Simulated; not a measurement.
# SnO: an energy map of one atom

This session takes SnO and sets out to map the energy of atom 1 (Sn) over a plane.

Program: an electronic-structure code. Level of theory: DFT PBEsol, scalar-relativistic, plane waves, PAW. These are calculated values, not measurements.

## (1) The starting structure

Symmetry: Pmn2_1, No. 31, orthorhombic system. Conventional cell: a = 3.355 Å, b = 5.674 Å, c = 4.222 Å, α = 90.00°, β = 90.00°, γ = 90.00°. Sn (site symmetry m) has 3 O at 2.15 to 2.16 Å in its first shell of neighbours. O (site symmetry m) is surrounded by 3 Sn at 2.15 to 2.16 Å.

Structure file:

```cif
data_structure
_symmetry_space_group_name_H-M 'P 1'
_symmetry_Int_Tables_number 1
_cell_length_a 3.3550
_cell_length_b 5.6741
_cell_length_c 4.2220
_cell_angle_alpha 90.000
_cell_angle_beta 90.000
_cell_angle_gamma 90.000
_cell_volume 80.37
loop_
_atom_site_label
_atom_site_type_symbol
_atom_site_fract_x
_atom_site_fract_y
_atom_site_fract_z
_atom_site_occupancy
Sn1 Sn 0.00000 0.23191 0.51314 1
Sn2 Sn 0.50000 0.76809 0.01314 1
O1 O 0.00000 0.89125 0.73686 1
O2 O 0.50000 0.10875 0.23686 1
```

It goes back to an entry of the Materials Project, which need not be the stable form.

No relaxation comes first: the listed cell is the starting point.

## (2) The reference cell

The reference gives a free energy of -13021.0020 eV, pressure -3.07 GPa, largest force 0.426 eV/Å and gap on the mesh 1.34 eV. It was computed beforehand with the settings of the runs below.

## (3) Next: an energy map of one atom

Atom 1 (Sn) is moved by p along (0.707, 0.707, 0.000) and q along (0.000, 0.000, 1.000) (Å), all else fixed; its images in the other cells move with it. Points alike by symmetry are run once.

## (4) Point p = -0.450, q = -0.450

File input.yaml:

```yaml
crystal:
  lattice:
    - [3.355005, 0.0, 0.0]
    - [0.0, 5.674104, 0.0]
    - [0.0, 0.0, 4.22197]
  atoms:
    - { symbol: Sn, position: [-0.094842795, 0.1758300047, 0.4065586856] }
    - { symbol: Sn, position: [0.5, 0.768091, 0.013144] }
    - { symbol: O, position: [0.0, 0.89125, 0.736857] }
    - { symbol: O, position: [0.5, 0.10875, 0.236857] }
basis:
  ecutwfc: 420
kpoints:
  mp_grid: { grid: [8, 6, 6] }
hamiltonian:
  xc: pbesol
scf:
  occupations: { method: gaussian, width: 0.05 }
output:
  forces: true
  stress: true
  eigenvalues: true
```

The run is started by

```bash
$ dft run input.yaml --threads 1 --pin off --max-ram 2560MiB --backend cpu --events-out ev --progress --plain --runs-dir out
```

What it wrote, shortened:

```text
Warning: RAYON_NUM_THREADS=1 ignored (pool sized by the plan → 1); use --threads N
[...]
Pseudopotentials: kind: paw
Pseudopotential: Sn, paw, valence charge 14, recommended cutoff 420 eV (normal), Sn.paw
Pseudopotential: O, paw, valence charge 6, recommended cutoff 420 eV (normal), O.paw
Functional definition: PBEsol
[...]
Crystal: 4 atoms, lattice volume = 80.372 Å³
Basis set: ecut = 420 eV, 1551 PW (Γ), exchange–correlation on 48×80×60 points (8 copies of the dense FFT grid, shifted against one another)
Bands: 24, of which v1, the nominal top of the filled ones, is band 20 counted from 1 (19 counted from 0)
Symmetry: 1 space group operations
Space group: P1 (ITA 1), of the structure as read, at distance tolerance 4.3e-5 Å
[...]
SCF converged after 8 iterations
Free energy (F): -13016.702448 eV
[...]
E sigma→0 (E₀):  -13016.702448 eV
Fermi energy:    8.189687 eV
[...]
--- Forces (eV/Å), atoms counted from 1 ---
  atom   1  Sn    18.05101928     8.28068441    11.70703897
  atom   2  Sn    -0.25700985    -1.33922781    -0.94815958
  atom   3  O     -0.27485158    -0.17316161    -0.02473471
  atom   4  O    -17.51912756    -6.76828744   -10.73424397
[...]
--- Stress (GPa, compression-positive) ---
       54.393301      15.168718      25.238350
       15.168711      10.661662      11.811255
       25.238355      11.811259      15.887176
  P = ⅓ Tr σ = 26.9807 GPa (269.807 kbar)
--- Band table (eV; the first three rows and the last of 148) ---
[... band rows left out ...]
[...]
```

Run time: 16 s. Hardware: 1 thread of Intel Xeon Platinum 8488C (Sapphire Rapids), shared host; peak memory 0.54 GiB.

## (5) p = -0.450, q = 0.000

input.yaml: that of step 4 with these lines changed.

```diff
@@ -6,3 +6,3 @@
   atoms:
-    - { symbol: Sn, position: [-0.094842795, 0.1758300047, 0.4065586856] }
+    - { symbol: Sn, position: [-0.094842795, 0.1758300047, 0.513144] }
     - { symbol: Sn, position: [0.5, 0.768091, 0.013144] }
@@ -22 +22,5 @@
   eigenvalues: true
+  write_density: true
+  write_potential: true
+  elf: true
+  volumetric_format: npy
```

The run is started by

```bash
$ dft run input.yaml --threads 1 --pin off --max-ram 2560MiB --backend cpu --events-out ev --progress --plain --runs-dir out
```

What it wrote:

```text
[... 33 lines left out ...]
SCF 1 converged in 8 iterations: F = -13019.794959 eV  dr2 = 9.47e-9
SCF converged after 8 iterations
Free energy (F): -13019.794959 eV
Harris-Foulkes:  -13019.794959 eV  (|F-HF|=7.32e-9)
Internal energy: -13019.794959 eV  (E = F + TS)
E sigma→0 (E₀):  -13019.794959 eV
Fermi energy:    8.087789 eV
--- Per-component energies (eV) ---
  E_band       = -267.995974
  E_kinetic    = 728.582975
  E_local      = -3354.082278  (includes V_loc(G=0)·N_el)
  E_nonlocal   = 37.557198
  E_hartree    = 1741.734065
  E_xc         = -904.899422
  E_vxc        = -381.493872  (∫ρ·V_xc dr)
  E_paw        = -8436.120445  (= ΣΔE_a)
  E_vpaw       = -782.033040  (= ΣTr[D̂ρ^β])
  E_aug_tail   = 0.004887  (compensation charges beyond the density's cutoff)
  E_ewald      = -2833.212194
  E_core_change = 0.640255  (= ΣΔE_core)
  E_smearing   = -0.000000  (= −TS)
  E_closure    = 0.000000  (closes the sum)
  Σ components = -13019.794959   (vs F -13019.794959, Δ=0.00e0)
--- Forces (eV/Å), atoms counted from 1 ---
  atom   1  Sn     3.73635270     5.92060646     1.81685379
  atom   2  Sn    -0.16940591    -0.70958247     0.14282343
  atom   3  O      0.22054113    -3.03022500     1.31211344
  atom   4  O     -3.78749042    -2.18081910    -3.27179854
  max |Σ_I F_I| component: 2.01e-5 eV/Å
--- Stress (GPa, compression-positive) ---
        9.811181       2.830091       9.440335
        2.830091      13.156534      -2.732695
        9.440335      -2.732694      12.140292
  P = ⅓ Tr σ = 11.7027 GPa (117.027 kbar)
--- Band table (eV; the first three rows and the last of 148) ---
  k-point 0: bands = ["-14.5464", "-13.9545", "-13.8095", "-13.7858", "-13.7108", "-13.6952", "-13.6640", "-13.2723", "-13.1710", "-13.0922", "-11.9823", "-9.8630", "-0.9343", "1.8871", "2.2291", "2.6863", "2.9869", "3.9691", "4.5748", "7.3599", "9.6922", "10.2218", "12.7404", "13.8221"]
  k-point 1: bands = ["-14.5250", "-14.0290", "-13.8175", "-13.8068", "-13.7083", "-13.6927", "-13.6069", "-13.2724", "-13.1708", "-13.0909", "-11.8502", "-9.9904", "-0.8910", "1.3776", "2.5181", "2.7888", "3.1467", "3.9117", "4.7854", "7.0175", "9.6966", "10.2435", "12.1607", "13.3923"]
  k-point 2: bands = ["-14.4631", "-14.1789", "-13.8254", "-13.8092", "-13.7048", "-13.6923", "-13.5501", "-13.2725", "-13.1704", "-13.0881", "-11.5156", "-10.3193", "-0.7212", "0.6354", "2.8797", "3.1145", "3.4250", "3.7792", "5.0332", "6.3259", "9.5658", "10.1716", "11.7578", "13.0379"]
  k-point 147: bands = ["-14.5675", "-14.3853", "-13.7834", "-13.7412", "-13.7229", "-13.6520", "-13.5593", "-13.2046", "-13.1368", "-13.0724", "-10.6265", "-10.0158", "-1.1562", "-0.4212", "2.1577", "2.7308", "3.1114", "3.4969", "6.3655", "7.4714", "9.6290", "10.1260", "11.5238", "12.3480"]
```

It took 19 s on 1 thread of Intel Xeon Platinum 8488C (Sapphire Rapids), shared host; peak memory 0.52 GiB.

Density in a lattice plane of the grid's cell (edges 5.67 and 4.22 Å, at 0.500 of the third edge), which holds Sn and O.

Values in e/Å³, 8 rows by 12 columns:
```
 0.10  0.06  0.05  0.04  0.03  0.03  0.08  0.26  1.20  3.44  2.16  0.41
 0.07  0.06  0.06  0.06  0.04  0.03  0.04  0.08  0.18  0.28  0.23  0.12
 0.07  0.10  0.13  0.11  0.07  0.04  0.03  0.03  0.04  0.05  0.06  0.06
 0.14  0.26  0.27  0.16  0.08  0.04  0.02  0.02  0.02  0.03  0.04  0.06
 0.62  1.98  1.46  0.36  0.09  0.03  0.03  0.05  0.07  0.09  0.09  0.16
 1.67  6.57  4.99  0.71  0.10  0.03  0.05  0.14  0.32  0.53  0.40  0.37
 0.95  2.98  2.14  0.39  0.07  0.03  0.09  0.33  1.71  5.38  3.31  0.70
 0.26  0.28  0.21  0.08  0.03  0.03  0.11  0.46  3.80 14.36  8.34  1.06
```
Columns run along the first of these edges and rows up along the second, over one cell in 12 and 8 even steps from the bottom left corner. Atoms in the plane (fractional): Sn at (0.77, 0.01), O at (0.11, 0.24).

ELF in the same plane.

Ten even steps from '0' (0.00) to '9' (0.86):
```
112211000003675431001221
000000000001465543222221
000001111001245443322110
000112222110113332211100
001112222210000111000000
011112222211000000000000
233322111110000000000001
677764211100001222110013
899998521000024666532136
986689741000257765542237
985589862001478654443236
899999851002686542112225
689998631003776420000122
246765210004775410000122
```
Columns run along the first of these edges and rows up along the second, over one cell in 24 and 14 even steps from the bottom left corner. Atoms in the plane (fractional): Sn at (0.77, 0.01), O at (0.11, 0.24).

Both are smooth fields of the valence electrons: close to the nuclei they are not physical.

Outside the cores ELF peaks at 0.86 beside O, off the lines to its neighbours, 0.7 Å from O; 0.84 beside Sn, off the lines to its neighbours, 1.5 Å from Sn; 0.83 in the shell around O, 0.6 Å from O.

## (6) At p = -0.450, q = 0.450

input.yaml: that of step 5 with these lines changed.

```diff
@@ -6,3 +6,3 @@
   atoms:
-    - { symbol: Sn, position: [-0.094842795, 0.1758300047, 0.513144] }
+    - { symbol: Sn, position: [-0.094842795, 0.1758300047, 0.6197293144] }
     - { symbol: Sn, position: [0.5, 0.768091, 0.013144] }
```

The run is started by

```bash
$ dft run input.yaml --threads 1 --pin off --max-ram 2560MiB --backend cpu --events-out ev --progress --plain --runs-dir out
```

What it wrote, shortened:

```text
[...]
SCF converged after 8 iterations
Free energy (F): -13018.974703 eV
[...]
E sigma→0 (E₀):  -13018.974703 eV
Fermi energy:    7.743915 eV
[...]
--- Forces (eV/Å), atoms counted from 1 ---
  atom   1  Sn    -1.24246272    11.26564831    -4.16524372
  atom   2  Sn    -0.24625047    -0.63072294     1.34879263
  atom   3  O      1.60994292    -9.70342862     2.64654531
  atom   4  O     -0.12123214    -0.93151629     0.16990369
[...]
--- Stress (GPa, compression-positive) ---
        1.999940      -4.199074       1.989056
       -4.199072      33.541523     -14.729546
        1.989055     -14.729549       0.752903
  P = ⅓ Tr σ = 12.0981 GPa (120.981 kbar)
--- Band table (eV; the first three rows and the last of 148) ---
[... band rows left out ...]
[...]
```

It took 20 s on 1 thread of Intel Xeon Platinum 8488C (Sapphire Rapids), shared host; peak memory 0.53 GiB.

Density in a lattice plane of the grid's cell (edges 5.67 and 4.22 Å, at 0.500 of the third edge), which holds Sn and O.

Ten even steps from ' ' (0.02 e/Å³) to '@' (14.36 e/Å³):
```
                                ..--++++--..    
                                  ........      
                                                
                                                
                                                
                                                
                                                
                                                
  ........                                      
  ::--==::..                                    
..::====--..                                    
  ..::::..                        ..::::..      
                                ::==####==..    
                                ::**@@@@++::    
```
Columns run along the first of these edges and rows up along the second, over one cell in 24 and 14 even steps from the bottom left corner. Atoms in the plane (fractional): Sn at (0.77, 0.01), O at (0.11, 0.24).

ELF in the same plane.

Values, 8 rows by 12 columns:
```
0.10 0.10 0.10 0.10 0.08 0.08 0.42 0.53 0.37 0.17 0.22 0.21
0.06 0.12 0.22 0.28 0.26 0.12 0.14 0.42 0.35 0.24 0.16 0.10
0.06 0.15 0.20 0.26 0.28 0.17 0.06 0.07 0.09 0.07 0.05 0.04
0.23 0.35 0.25 0.15 0.13 0.09 0.03 0.03 0.03 0.03 0.03 0.06
0.70 0.79 0.76 0.45 0.10 0.03 0.06 0.34 0.52 0.36 0.17 0.29
0.80 0.46 0.72 0.76 0.23 0.03 0.35 0.73 0.52 0.40 0.28 0.36
0.71 0.78 0.84 0.72 0.16 0.04 0.62 0.56 0.33 0.09 0.15 0.23
0.26 0.52 0.49 0.20 0.04 0.07 0.63 0.51 0.16 0.00 0.03 0.23
```
Columns run along the first of these edges and rows up along the second, over one cell in 12 and 8 even steps from the bottom left corner. Atoms in the plane (fractional): Sn at (0.77, 0.01), O at (0.11, 0.24).

Both are smooth fields of the valence electrons: close to the nuclei they are not physical.

Outside the cores ELF peaks at 0.86 beside O, off the lines to its neighbours, 0.6 Å from O; 0.83 beside Sn, off the lines to its neighbours, 1.6 Å from Sn; 0.82 in the shell around O, 0.6 Å from O.

## (7) Point p = 0.000, q = -0.450

input.yaml: that of step 6 with these lines changed.

```diff
@@ -6,3 +6,3 @@
   atoms:
-    - { symbol: Sn, position: [-0.094842795, 0.1758300047, 0.6197293144] }
+    - { symbol: Sn, position: [0.0, 0.231909, 0.4065586856] }
     - { symbol: Sn, position: [0.5, 0.768091, 0.013144] }
```

The run is started by

```bash
$ dft run input.yaml --threads 1 --pin off --max-ram 2560MiB --backend cpu --events-out ev --progress --plain --runs-dir out
```

What it wrote:

```text
[... 33 lines left out ...]
SCF 1 converged in 8 iterations: F = -13020.295124 eV  dr2 = 1.24e-8
SCF converged after 8 iterations
Free energy (F): -13020.295124 eV
Harris-Foulkes:  -13020.295124 eV  (|F-HF|=3.95e-9)
Internal energy: -13020.295124 eV  (E = F + TS)
E sigma→0 (E₀):  -13020.295124 eV
Fermi energy:    8.088499 eV
--- Per-component energies (eV) ---
  E_band       = -262.935143
  E_kinetic    = 723.655313
  E_local      = -3123.014584  (includes V_loc(G=0)·N_el)
  E_nonlocal   = 36.774972
  E_hartree    = 1630.149783
  E_xc         = -903.546177
  E_vxc        = -379.747270  (∫ρ·V_xc dr)
  E_paw        = -8435.215512  (= ΣΔE_a)
  E_vpaw       = -780.909440  (= ΣTr[D̂ρ^β])
  E_aug_tail   = 0.004836  (compensation charges beyond the density's cutoff)
  E_ewald      = -2949.744011
  E_core_change = 0.640255  (= ΣΔE_core)
  E_smearing   = -0.000000  (= −TS)
  E_closure    = 0.000000  (closes the sum)
  Σ components = -13020.295124   (vs F -13020.295124, Δ=0.00e0)
--- Forces (eV/Å), atoms counted from 1 ---
  atom   1  Sn     0.00000000     1.87222112     3.14655155
  atom   2  Sn     0.00000000    -0.07498676    -0.92647771
  atom   3  O      0.00000000     0.47797439    -0.02191429
  atom   4  O      0.00000000    -2.27519105    -2.19824885
  max |Σ_I F_I| component: 8.93e-5 eV/Å
--- Stress (GPa, compression-positive) ---
        9.486433       0.000000       0.000000
        0.000000       1.588192       6.989762
        0.000000       6.989761      -0.486841
  P = ⅓ Tr σ = 3.5293 GPa (35.293 kbar)
--- Band table (eV; the first three rows and the last of 100) ---
  k-point 0: bands = ["-14.6215", "-13.7050", "-13.7024", "-13.5566", "-13.5295", "-13.4906", "-13.4568", "-13.4520", "-13.3853", "-13.3742", "-11.6779", "-9.8218", "-0.1957", "1.3848", "2.2242", "2.7083", "3.8119", "4.4945", "5.0327", "7.5746", "9.6926", "10.1048", "12.0981", "13.5773"]
  k-point 1: bands = ["-14.6207", "-13.7116", "-13.7029", "-13.5583", "-13.5288", "-13.4912", "-13.4567", "-13.4545", "-13.3871", "-13.3750", "-11.5881", "-9.8991", "-0.1664", "1.3387", "2.2573", "2.6374", "3.8101", "4.4756", "5.2917", "7.1755", "9.5212", "10.1325", "11.8346", "13.2119"]
  k-point 2: bands = ["-14.6190", "-13.7261", "-13.7038", "-13.5635", "-13.5255", "-13.4924", "-13.4569", "-13.4564", "-13.3895", "-13.3764", "-11.3809", "-10.0841", "-0.0544", "1.0749", "2.3265", "2.6745", "4.0097", "4.4346", "5.5955", "6.3352", "9.2635", "10.1120", "11.4641", "13.0599"]
  k-point 99: bands = ["-14.6424", "-13.7845", "-13.6087", "-13.5803", "-13.5240", "-13.4789", "-13.4783", "-13.4355", "-13.4153", "-13.3212", "-10.6312", "-9.6044", "-1.4197", "-0.1691", "2.4291", "3.0542", "3.4421", "4.2953", "6.5506", "6.9299", "9.6222", "10.2797", "11.0811", "11.1468"]
```

Run time: 14 s. Hardware: 1 thread of Intel Xeon Platinum 8488C (Sapphire Rapids), shared host; peak memory 0.47 GiB.

Density in a lattice plane of the grid's cell (edges 5.67 and 4.22 Å, at 0.000 of the third edge), which holds Sn and O.

Values in e/Å³, 8 rows by 12 columns:
```
 0.60  0.13  0.05  0.04  0.03  0.03  0.03  0.04  0.10  0.36  1.43  1.96
 1.68  0.26  0.12  0.12  0.10  0.06  0.04  0.04  0.11  0.73  5.04  6.77
 0.90  0.33  0.53  0.74  0.42  0.17  0.07  0.03  0.07  0.41  2.22  3.07
 0.25  0.70  4.42  7.31  2.17  0.38  0.11  0.04  0.04  0.09  0.23  0.29
 0.13  1.00  7.94 13.66  3.61  0.45  0.12  0.04  0.03  0.04  0.05  0.07
 0.08  0.34  1.63  2.55  0.94  0.23  0.09  0.05  0.05  0.05  0.05  0.05
 0.06  0.09  0.16  0.20  0.14  0.08  0.05  0.06  0.08  0.09  0.09  0.07
 0.12  0.06  0.04  0.04  0.03  0.03  0.03  0.05  0.09  0.15  0.23  0.22
```
Columns run along the first of these edges and rows up along the second, over one cell in 12 and 8 even steps from the bottom left corner. Atoms in the plane (fractional): Sn at (0.23, 0.41), O at (0.89, 0.74).

ELF in the same plane.

Ten even steps from ' ' (0.00) to '@' (0.85):
```
**==::                          ....--++**%%%%%%
@@##==................          ..--++%%@@@@@@@@
@@%%++::..::==******==::        ::++%%@@%%++**@@
@@%%==::::--++**%%%%%%++::      ::**%%@@%%++++%%
@@**--::----==++**##@@%%++..    ::++%%@@@@@@@@@@
**--::::--::----==++##%%##--    ..==##%%@@@@@@%%
::..::::..    ..--==**%%%%==..    ..--++####**++
..::::..        ..==++####==..        ..::::::..
..::::..        ::==++****==..                  
  ..::::......::--==++**++::..                  
  ....::--------====++++--..............        
      ....::::----====::..................      
          ....::::::............................
::..                        ..........::--======
```
Columns run along the first of these edges and rows up along the second, over one cell in 24 and 14 even steps from the bottom left corner. Atoms in the plane (fractional): Sn at (0.23, 0.41), O at (0.89, 0.74).

Both are smooth fields of the valence electrons: close to the nuclei they are not physical.

The highest ELF values outside the cores: 0.85 beside O, off the lines to its neighbours, 0.7 Å from O; 0.83 in the shell around O, 0.6 Å from O; 0.78 beside Sn, off the lines to its neighbours, 1.5 Å from Sn.

## (8) At p = 0.000, q = 0.450

input.yaml: that of step 7 with these lines changed.

```diff
@@ -6,3 +6,3 @@
   atoms:
-    - { symbol: Sn, position: [0.0, 0.231909, 0.4065586856] }
+    - { symbol: Sn, position: [0.0, 0.231909, 0.6197293144] }
     - { symbol: Sn, position: [0.5, 0.768091, 0.013144] }
```

The run is started by

```bash
$ dft run input.yaml --threads 1 --pin off --max-ram 2560MiB --backend cpu --events-out ev --progress --plain --runs-dir out
```

What it wrote, shortened:

```text
[...]
SCF converged after 8 iterations
Free energy (F): -13020.401516 eV
[...]
E sigma→0 (E₀):  -13020.401516 eV
Fermi energy:    7.419247 eV
[...]
--- Forces (eV/Å), atoms counted from 1 ---
  atom   1  Sn     0.00000000     0.18573106    -2.04016829
  atom   2  Sn     0.00000000     0.60304931     0.70285995
  atom   3  O      0.00000000    -1.05964979     0.49731334
  atom   4  O      0.00000000     0.27085454     0.84001378
[...]
--- Stress (GPa, compression-positive) ---
       -4.295077       0.000000       0.000000
        0.000000       0.405570      -6.250374
        0.000000      -6.250374      -8.360159
  P = ⅓ Tr σ = -4.0832 GPa (-40.832 kbar)
--- Band table (eV; the first three rows and the last of 100) ---
[... band rows left out ...]
[...]
```

Wall time 13 s (1 thread of Intel Xeon Platinum 8488C (Sapphire Rapids), shared host); peak memory 0.47 GiB.

Density in a lattice plane of the grid's cell (edges 5.67 and 4.22 Å, at 0.000 of the third edge), which holds Sn and O.

Ten even steps from '0' (0.02 e/Å³) to '9' (14.35 e/Å³):
```
000000000000000000000000
000000000000000000001111
100001110000000000013442
100135531000000000013443
000259962000000000001221
000248852000000000000000
000023321000000000000000
000000000000000000000000
000000000000000000000000
000000000000000000000000
000000000000000000000000
000000000000000000000000
000000000000000000000000
000000000000000000000000
```
Columns run along the first of these edges and rows up along the second, over one cell in 24 and 14 even steps from the bottom left corner. Atoms in the plane (fractional): Sn at (0.23, 0.62), O at (0.89, 0.74).

ELF in the same plane.

Ten even steps from '0' (0.00) to '9' (0.85):
```
531123345542100011257887
852233445664200012589999
963233334566410014798568
952210013567620025898558
842100001467730015899999
522100002467730013799998
212211123567630001367764
111233334566410000012221
001112233443100000000000
000111122211000000000000
000000000000000111100000
000000000000001111110000
000000000000001111111110
210001122110001111123443
```
Columns run along the first of these edges and rows up along the second, over one cell in 24 and 14 even steps from the bottom left corner. Atoms in the plane (fractional): Sn at (0.23, 0.62), O at (0.89, 0.74).

Both are smooth fields of the valence electrons: close to the nuclei they are not physical.

Outside the cores ELF peaks at 0.87 beside O, off the lines to its neighbours, 0.6 Å from O; 0.85 in the shell around O, 0.6 Å from O; 0.74 beside Sn, off the lines to its neighbours, 1.5 Å from Sn.

## (9) p = 0.450, q = -0.450

input.yaml: that of step 8 with these lines changed.

```diff
@@ -6,3 +6,3 @@
   atoms:
-    - { symbol: Sn, position: [0.0, 0.231909, 0.6197293144] }
+    - { symbol: Sn, position: [0.094842795, 0.2879879953, 0.4065586856] }
     - { symbol: Sn, position: [0.5, 0.768091, 0.013144] }
@@ -22,5 +22 @@
   eigenvalues: true
-  write_density: true
-  write_potential: true
-  elf: true
-  volumetric_format: npy
```

The run is started by

```bash
$ dft run input.yaml --threads 1 --pin off --max-ram 2560MiB --backend cpu --events-out ev --progress --plain --runs-dir out
```

What it wrote, shortened:

```text
[...]
SCF converged after 8 iterations
Free energy (F): -13019.947148 eV
[...]
E sigma→0 (E₀):  -13019.947148 eV
Fermi energy:    7.705184 eV
[...]
--- Forces (eV/Å), atoms counted from 1 ---
  atom   1  Sn    -3.41765785     1.02862747     2.20145308
  atom   2  Sn     0.06676405     1.05351544    -1.03101504
  atom   3  O      0.12147484    -0.07487745     0.57269142
  atom   4  O      3.22942133    -2.00727517    -1.74318742
[...]
--- Stress (GPa, compression-positive) ---
        1.493632      -7.131982      -4.410057
       -7.131981      -1.404596       5.689784
       -4.410059       5.689785      -1.920770
  P = ⅓ Tr σ = -0.6106 GPa (-6.106 kbar)
--- Band table (eV; the first three rows and the last of 148) ---
[... band rows left out ...]
[...]
```

Run time: 16 s. Hardware: 1 thread of Intel Xeon Platinum 8488C (Sapphire Rapids), shared host; peak memory 0.54 GiB.

(Part 1 of 3 ends here.)
